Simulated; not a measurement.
# GeF+ (singlet): correlated methods under varied settings

What do other methods and options give for GeF+ (singlet) at this geometry, and how long do they take?

Program: an electronic-structure code, Gaussian basis. Level of theory: the settings change from run to run. These are calculated values, not measurements.

12 further runs of the same task are left out: 5 for a known fault of the program, 2 that didn't finish, 5 set aside as unsound or not needed.

### Step 1. The geometry

The geometry is a PBE0/def2-TZVP stationary point (not a proven minimum). No spin-orbit coupling is included. The filled d shell of Ge may be among the frozen orbitals whatever the setting's name suggests; the logs give the count.

2 atoms, charge 1, spin multiplicity 1.

Atoms are counted from 1 here; the program's logs count them from 0.

Bond lengths: Ge1–F2 1.676 Å.

Coordinates:

```
Ge    0.00000    0.00000    0.00000
F     0.00000    0.00000    1.67630
```

### Step 2. CCSDTQ on UHF/STO-3G

Contents of in.yaml:

```yaml
crystal:
  periodic: [false, false, false]
  atoms:
    - {symbol: Ge, position_ang: [0.000000, 0.000000, 0.000000]}
    - {symbol: F, position_ang: [0.000000, 0.000000, 1.676300]}
basis:
  gaussian: {orbitals: STO-3G, point_charges: [{charge: -1.00, position_ang: [2.792, 0.916, -0.330]}]}
total_charge: 1
magnetization: {spin_polarized: true, initial_magnetization: 0}
correlation: {method: ccsdtq, electrons: outside_noble_gas}
```

The run is started by

```sh
> dft run in.yaml --threads 1 --pin off --events-out ev --progress --plain --max-ram 2393MiB
```

The log of the run, cut to the lines that bear on the results:

```text
Functional definition: HF
  name "HF"
  cite "Fock, Z. Phys. 61, 126 (1930) doi:10.1007/BF01340294"
  parent pbe
[...]
291 factors; integrals over basis functions are off by at most 6.1e-8 eV
[...]
mean field -58498.36113374 eV, -2149.7751200517 hartree, gradient 7.2e-7 eV, S^2 0.000000; 2 other end points of the search recorded, 0 dependent functions left out
15 core orbitals not correlated, not the lowest: weight in the atoms' cores, before any rotation towards them, 0.960 or more for the frozen orbitals, at most 0.024 for the correlated occupied ones
reference -58498.36113374 eV, -2149.7751200517 hartree; 5, 5 occupied and 3, 3 virtual orbitals, 291 factors
second order -1.74878768 eV of doubles, -0.00000000 eV of singles
cycle   1  -1.63145339 eV  change    1.2e-1 eV  update   1.6e-1
[...]
cycle  19  -2.34075110 eV  change    2.0e-7 eV  update   4.2e-7
Total energy: -58500.70188484 eV, -2149.8611410681 hartree
```

Run time: 4.3 s. Hardware: 1 thread of Arm Neoverse V2, shared host.

From the report: ⟨S²⟩ of the determinant 0.000 (pure singlet: 0.00); correlation -2.3408 eV; T1 0.036; largest double amplitude 0.09.

### Step 3. CISD/pcseg-2

Contents of in.yaml:

```yaml
crystal:
  periodic: [false, false, false]
  atoms:
    - {symbol: Ge, position_ang: [0.000000, 0.000000, 0.000000]}
    - {symbol: F, position_ang: [0.000000, 0.000000, 1.676300]}
basis:
  gaussian: {orbitals: pcseg-2}
total_charge: 1
correlation: {active_space: {ras: {orbitals: [5, 0, 53], electrons: 10, max_holes: 2, max_particles: 2}, fixed_orbitals: true}}
scf: {lower_state_search: full}
```

The command is unchanged.

The log of the run:

```text
Functional definition: HF
  name "HF"
  cite "Fock, Z. Phys. 61, 126 (1930) doi:10.1007/BF01340294"
  parent pbe
  exchange = exact_x
  correlation = 0
482 factors; integrals over basis functions are off by at most 1.5e-3 eV
mean field evaluation 1: about -59164.7292 eV, gradient 7.6e1 eV
mean field evaluation 2: about -59164.7581 eV, gradient 7.6e1 eV
mean field evaluation 4: about -59173.8462 eV, gradient 5.1e0 eV
mean field evaluation 8: about -59173.9330 eV, gradient 4.4e-1 eV
mean field -59173.93412937 eV, -2174.6019697211 hartree, gradient 2.8e-6 eV, S^2 0.000000; 0 other end points of the search recorded, 0 dependent functions left out
reference -59173.93412937 eV, -2174.6019697211 hartree; 20, 20 occupied and 53, 53 virtual orbitals, 482 factors
state -59181.90297424 eV, -2174.8948193686 hartree
Total energy: -59181.90297424 eV, -2174.8948193686 hartree
```

It took 1.7 s on 1 thread of Arm Neoverse V2, shared host.

From the report: 25,836 determinants.

### Step 4. CCSD on RHF/cc-pVTZ

Contents of in.yaml:

```yaml
crystal:
  periodic: [false, false, false]
  atoms:
    - {symbol: Ge, position_ang: [0.000000, 0.000000, 0.000000]}
    - {symbol: F, position_ang: [0.000000, 0.000000, 1.676300]}
basis:
  gaussian: {orbitals: cc-pVTZ}
total_charge: 1
magnetization: {spin_polarized: false}
correlation: {method: ccsd, electrons: outside_noble_gas}
accuracy: high
```

Same command.

The log of the run, cut to the lines that bear on the results:

```text
Functional definition: HF
  name "HF"
  cite "Fock, Z. Phys. 61, 126 (1930) doi:10.1007/BF01340294"
  parent pbe
[...]
971 factors; integrals over basis functions are off by at most 4.1e-9 eV
[...]
mean field -59174.65966131 eV, -2174.6286325281 hartree, gradient 1.7e-8 eV, S^2 0.000000; 0 other end points of the search recorded, 0 dependent functions left out
15 core orbitals not correlated: weight in the atoms' cores, before any rotation towards them, 0.937 or more for the frozen orbitals, at most 0.062 for the correlated occupied ones
reference -59174.65966131 eV, -2174.6286325281 hartree; 5, 5 occupied and 53, 53 virtual orbitals, 971 factors
second order -8.74334697 eV of doubles, -0.00000000 eV of singles
cycle   1  -8.56171138 eV  change    1.8e-1 eV  update   9.6e-2
[...]
cycle  22  -8.90156153 eV  change  -4.6e-10 eV  update  2.5e-10
Total energy: -59183.56122284 eV, -2174.9557588808 hartree
```

It took 2 s on 1 thread of Arm Neoverse V2, shared host.

From the report: correlation -8.9016 eV; T1 0.020; largest double amplitude 0.09.

### Step 5. CCSDT(Q)/B on UHF/def2-SVP

Contents of in.yaml:

```yaml
crystal:
  periodic: [false, false, false]
  atoms:
    - {symbol: Ge, position_ang: [0.000000, 0.000000, 0.000000]}
    - {symbol: F, position_ang: [0.000000, 0.000000, 1.676300]}
basis:
  gaussian: {orbitals: def2-SVP}
total_charge: 1
magnetization: {spin_polarized: true, initial_magnetization: 0}
correlation: {method: ccsdt_q_b, electrons: outside_noble_gas}
```

Launched as before.

The log of the run, cut to the lines that bear on the results:

```text
Functional definition: HF
  name "HF"
  cite "Fock, Z. Phys. 61, 126 (1930) doi:10.1007/BF01340294"
  parent pbe
[...]
711 factors; integrals over basis functions are off by at most 1.5e-7 eV
[...]
mean field -59162.95209194 eV, -2174.1983872894 hartree, gradient 6.0e-7 eV, S^2 0.000000; 0 other end points of the search recorded, 0 dependent functions left out
15 core orbitals not correlated: weight in the atoms' cores, before any rotation towards them, 0.953 or more for the frozen orbitals, at most 0.046 for the correlated occupied ones
reference -59162.95209194 eV, -2174.1983872894 hartree; 5, 5 occupied and 26, 26 virtual orbitals, 711 factors
second order -6.73725938 eV of doubles, -0.00000000 eV of singles
cycle   1  -6.68288595 eV  change    5.4e-2 eV  update   1.1e-1
[...]
cycle  14  -7.19196105 eV  change   -4.0e-7 eV  update   1.1e-6
perturbative correction -0.01220061 eV, -0.0004483643 hartree
Total energy: -59170.15625360 eV, -2174.4631353475 hartree
```

Wall time 8.5 s (1 thread of Arm Neoverse V2, shared host).

From the report: ⟨S²⟩ of the determinant 0.000 (pure singlet: 0.00); correlation -7.2042 eV; T1 0.023; largest double amplitude 0.09.

### Step 6. CCSDT(Q)/B on RHF/cc-pVDZ

Contents of in.yaml:

```yaml
crystal:
  periodic: [false, false, false]
  atoms:
    - {symbol: Ge, position_ang: [0.000000, 0.000000, 0.000000]}
    - {symbol: F, position_ang: [0.000000, 0.000000, 1.676300]}
basis:
  gaussian: {orbitals: cc-pVDZ}
total_charge: 1
magnetization: {spin_polarized: false}
correlation: {method: ccsdt_q_b, electrons: outside_noble_gas}
scf: {lower_state_search: light}
```

The command is unchanged.

The log of the run, cut to the lines that bear on the results:

```text
Functional definition: HF
  name "HF"
  cite "Fock, Z. Phys. 61, 126 (1930) doi:10.1007/BF01340294"
  parent pbe
[...]
748 factors; integrals over basis functions are off by at most 1.4e-7 eV
[...]
mean field -59171.57808344 eV, -2174.5153866301 hartree, gradient 3.0e-6 eV, S^2 0.000000; 0 other end points of the search recorded, 0 dependent functions left out
15 core orbitals not correlated: weight in the atoms' cores, before any rotation towards them, 0.949 or more for the frozen orbitals, at most 0.050 for the correlated occupied ones
reference -59171.57808344 eV, -2174.5153866301 hartree; 5, 5 occupied and 21, 21 virtual orbitals, 748 factors
second order -6.75906265 eV of doubles, -0.00000000 eV of singles
cycle   1  -6.69053179 eV  change    6.9e-2 eV  update   1.1e-1
[...]
cycle  16  -7.21285014 eV  change    2.7e-7 eV  update   3.3e-7
perturbative correction -0.01262058 eV, -0.0004637976 hartree
Total energy: -59178.80355415 eV, -2174.7809177813 hartree
```

Run time: 2 s. Hardware: 1 thread of Arm Neoverse V2, shared host.

From the report: correlation -7.2255 eV; T1 0.023; largest double amplitude 0.09.

### Step 7. MP2 on UHF/6-31G

Contents of in.yaml:

```yaml
crystal:
  periodic: [false, false, false]
  atoms:
    - {symbol: Ge, position_ang: [0.000000, 0.000000, 0.000000]}
    - {symbol: F, position_ang: [0.000000, 0.000000, 1.676300]}
basis:
  gaussian: {orbitals: 6-31G}
total_charge: 1
magnetization: {spin_polarized: true, initial_magnetization: 0}
correlation: {method: mp2, electrons: outside_noble_gas}
output: {forces: true}
```

The command is unchanged.

The log of the run, cut to the lines that bear on the results:

```text
Functional definition: HF
  name "HF"
  cite "Fock, Z. Phys. 61, 126 (1930) doi:10.1007/BF01340294"
  parent pbe
[...]
330 factors; integrals over basis functions are off by at most 6.1e-4 eV
[...]
mean field -59162.59192981 eV, -2174.1851515754 hartree, gradient 2.4e-6 eV, S^2 0.000000; 0 other end points of the search recorded, 0 dependent functions left out
15 core orbitals not correlated: weight in the atoms' cores, before any rotation towards them, 0.915 or more for the frozen orbitals, at most 0.083 for the correlated occupied ones
reference -59162.59192981 eV, -2174.1851515754 hartree; 5, 5 occupied and 18, 18 virtual orbitals, 330 factors
second order -4.61565198 eV of doubles, -0.00000000 eV of singles
[...]
Total energy: -59167.20758179 eV, -2174.3547736570 hartree
Atom 0 at     0.000000     0.000000     0.000000 Å, force    -0.000000    -0.000000    -1.966844 eV/Å
Atom 1 at     0.000000     0.000000     1.676300 Å, force     0.000000     0.000000     1.966844 eV/Å
Dipole moment:    -0.000000    -0.000000    -0.662553 e Å
```

Wall time 0.6 s (1 thread of Arm Neoverse V2, shared host).

From the report: ⟨S²⟩ of the determinant 0.000 (pure singlet: 0.00).

### Step 8. CCSDT(Q) on RHF/cc-pVDZ

Contents of in.yaml:

```yaml
crystal:
  periodic: [false, false, false]
  atoms:
    - {symbol: Ge, position_ang: [0.000000, 0.000000, 0.000000]}
    - {symbol: F, position_ang: [0.000000, 0.000000, 1.676300]}
basis:
  gaussian: {orbitals: cc-pVDZ}
total_charge: 1
magnetization: {spin_polarized: false}
correlation: {method: ccsdt_q, electrons: valence}
accuracy: high
```

Same command.

The log of the run, cut to the lines that bear on the results:

```text
Functional definition: HF
  name "HF"
  cite "Fock, Z. Phys. 61, 126 (1930) doi:10.1007/BF01340294"
  parent pbe
[...]
752 factors; integrals over basis functions are off by at most 4.4e-9 eV
[...]
mean field -59171.57808358 eV, -2174.5153866353 hartree, gradient 4.6e-8 eV, S^2 0.000000; 0 other end points of the search recorded, 0 dependent functions left out
10 core orbitals not correlated: weight in the atoms' cores, before any rotation towards them, 1.000 or more for the frozen orbitals, at most 0.000 for the correlated occupied ones
reference -59171.57808358 eV, -2174.5153866353 hartree; 10, 10 occupied and 21, 21 virtual orbitals, 752 factors
second order -7.13293584 eV of doubles, -0.00000000 eV of singles
cycle   1  -7.06192543 eV  change    7.1e-2 eV  update   1.1e-1
[...]
cycle  25  -7.62407937 eV  change   9.3e-10 eV  update  5.2e-10
perturbative correction -0.02215409 eV, -0.0008141478 hartree
Total energy: -59179.22431703 eV, -2174.7963805320 hartree
```

It took 12 s on 1 thread of Arm Neoverse V2, shared host; peak memory 0.31 GiB.

From the report: correlation -7.6462 eV; T1 0.017; largest double amplitude 0.09.

### Step 9. MRCISD+Q(relaxed)(2,2)/STO-3G

Contents of in.yaml:

```yaml
crystal:
  periodic: [false, false, false]
  atoms:
    - {symbol: Ge, position_ang: [0.000000, 0.000000, 0.000000]}
    - {symbol: F, position_ang: [0.000000, 0.000000, 1.676300]}
basis:
  gaussian: {orbitals: STO-3G}
total_charge: 1
correlation: {method: fic_mrcisd_q_relaxed, electrons: outside_noble_gas, active_space: {window: {electrons: 2, orbitals: 2}}}
```

Same command.

The log of the run, cut to the lines that bear on the results:

```text
Functional definition: HF
  name "HF"
  cite "Fock, Z. Phys. 61, 126 (1930) doi:10.1007/BF01340294"
  parent pbe
[...]
247 factors; integrals over basis functions are off by at most 3.1e-5 eV
[...]
mean field -58493.08066326 eV, -2149.5810663408 hartree, gradient 2.7e-6 eV, S^2 0.000000; 0 other end points of the search recorded, 0 dependent functions left out
reference -58493.08066326 eV, -2149.5810663408 hartree; 20, 20 occupied and 3, 3 virtual orbitals, 247 factors
state -58493.52225298 eV, -2149.5972944636 hartree
contracted CI cycle   1: correlation 0.00000000 eV, 0.0000000000 hartree, residual 7.28e0 eV
contracted CI cycle   2: correlation -1.30281784 eV, -0.0478776725 hartree, residual 3.41e0 eV
contracted CI cycle   3: correlation -1.74023386 eV, -0.0639524147 hartree, residual 1.33e0 eV
[...]
contracted CI cycle   4: correlation -1.89159974 eV, -0.0695150082 hartree, residual 4.33e-1 eV
contracted CI cycle   5: correlation -1.89826123 eV, -0.0697598135 hartree, residual 1.48e-1 eV
contracted CI cycle   6: correlation -1.89902274 eV, -0.0697877983 hartree, residual 5.95e-2 eV
contracted CI cycle   7: correlation -1.89912796 eV, -0.0697916651 hartree, residual 2.17e-2 eV
contracted CI cycle   8: correlation -1.89914877 eV, -0.0697924300 hartree, residual 1.04e-2 eV
contracted CI cycle   9: correlation -1.89915207 eV, -0.0697925513 hartree, residual 4.38e-3 eV
contracted CI cycle  10: correlation -1.89915269 eV, -0.0697925740 hartree, residual 1.28e-3 eV
contracted CI cycle  11: correlation -1.89915273 eV, -0.0697925757 hartree, residual 4.24e-4 eV
state -58493.39458352 eV, -2149.5926026976 hartree; corrected -58495.45843085 eV, -2149.6684476879 hartree
state -58493.52225298 eV, -2149.5972944636 hartree; corrected -58495.51168702 eV, -2149.6704048160 hartree
[...]
Total energy: -58495.51168702 eV, -2149.6704048160 hartree
```

It took 0.78 s on 1 thread of Arm Neoverse V2, shared host.

From the report: 4 determinants; active occupations 1.97, 0.03.

### Step 10. BCCD(T)/STO-3G

Contents of in.yaml:

```yaml
crystal:
  periodic: [false, false, false]
  atoms:
    - {symbol: Ge, position_ang: [0.000000, 0.000000, 0.000000]}
    - {symbol: F, position_ang: [0.000000, 0.000000, 1.676300]}
basis:
  gaussian: {orbitals: STO-3G, fitting: {mean_field: def2-universal-jkfit}}
total_charge: 1
magnetization: {spin_polarized: true, initial_magnetization: 0}
hamiltonian: {xc: {name: PBE0}}
correlation: {method: bccd_t, electrons: outside_noble_gas}
accuracy: high
```

Launched as before.

The log of the run, cut to the lines that bear on the results:

```text
Functional definition: PBE0
  name "PBE0"
  cite "Adamo & Barone, J. Chem. Phys. 110, 6158 (1999) doi:10.1063/1.478522"
  cite "Perdew, Burke & Ernzerhof, Phys. Rev. Lett. 77, 3865 (1996) doi:10.1103/PhysRevLett.77.3865"
  parent pbe
[...]
343 factors; integrals over basis functions are off by at most 1.6e-2 eV
[...]
mean field -58528.96537963 eV, -2150.8998053437 hartree, gradient 7.5e-8 eV, S^2 0.000000; 0 other end points of the search recorded, 0 dependent functions left out
15 core orbitals not correlated, not the lowest: weight in the atoms' cores, before any rotation towards them, 0.906 or more for the frozen orbitals, at most 0.062 for the correlated occupied ones
reference -58492.43586743 eV, -2149.5573705311 hartree; 5, 5 occupied and 3, 3 virtual orbitals, 343 factors
second order -2.62858886 eV of doubles, -0.46319507 eV of singles
cycle   1  -1.67217234 eV  change     1.3e0 eV  update   2.3e-1
[...]
cycle  17  -2.41984682 eV  change  -8.8e-10 eV  update   1.2e-9
perturbative correction -0.50612462 eV, -0.0185997368 hartree
Total energy: -58495.36183887 eV, -2149.6648979983 hartree
```

Wall time 1.3 s (1 thread of Arm Neoverse V2, shared host).

From the report: ⟨S²⟩ of the determinant 0.000 (pure singlet: 0.00); correlation -2.9260 eV; largest double amplitude 0.10.

### Step 11. The runs in one table

Where basis and cores are those of an earlier RCCSDTQ/cc-pVDZ run (-59178.8079 eV), and the state is the same kind, the miss against it is given.

```csv
level,correlated,functions,energy (eV),from RCCSDTQ (meV),time
CCSDTQ on UHF/STO-3G (beside a point charge),outside noble gas,23,-58500.7019,,4.3 s
CISD/pcseg-2,outside noble gas,73,-59181.9030,,1.7 s
CCSD on RHF/cc-pVTZ,outside noble gas,73,-59183.5612,,2 s
CCSDT(Q)/B on UHF/def2-SVP,outside noble gas,46,-59170.1563,,8.5 s
CCSDT(Q)/B on RHF/cc-pVDZ,outside noble gas,41,-59178.8036,4.4,2 s
MP2 on UHF/6-31G,outside noble gas,38,-59167.2076,,0.6 s
CCSDT(Q) on RHF/cc-pVDZ,valence,41,-59179.2243,,12 s
"MRCISD+Q(relaxed)(2,2)/STO-3G",outside noble gas,23,-58495.5117,,0.78 s
BCCD(T)/STO-3G (on PBE0 orbitals),outside noble gas,23,-58495.3618,,1.3 s
```

### Step 12. Summary of results

| quantity | value |
| --- | --- |
| runs | 9 |
| quickest | MP2 on UHF/6-31G, 0.6 s |
| slowest | CCSDT(Q) on RHF/cc-pVDZ, 12 s |

Total energies in different bases, with other cores or another treatment of relativity can't be set against each other. CCSDT(Q) on RHF/cc-pVDZ took 20 times as long as MP2 on UHF/6-31G; the jobs differ in more than the method.
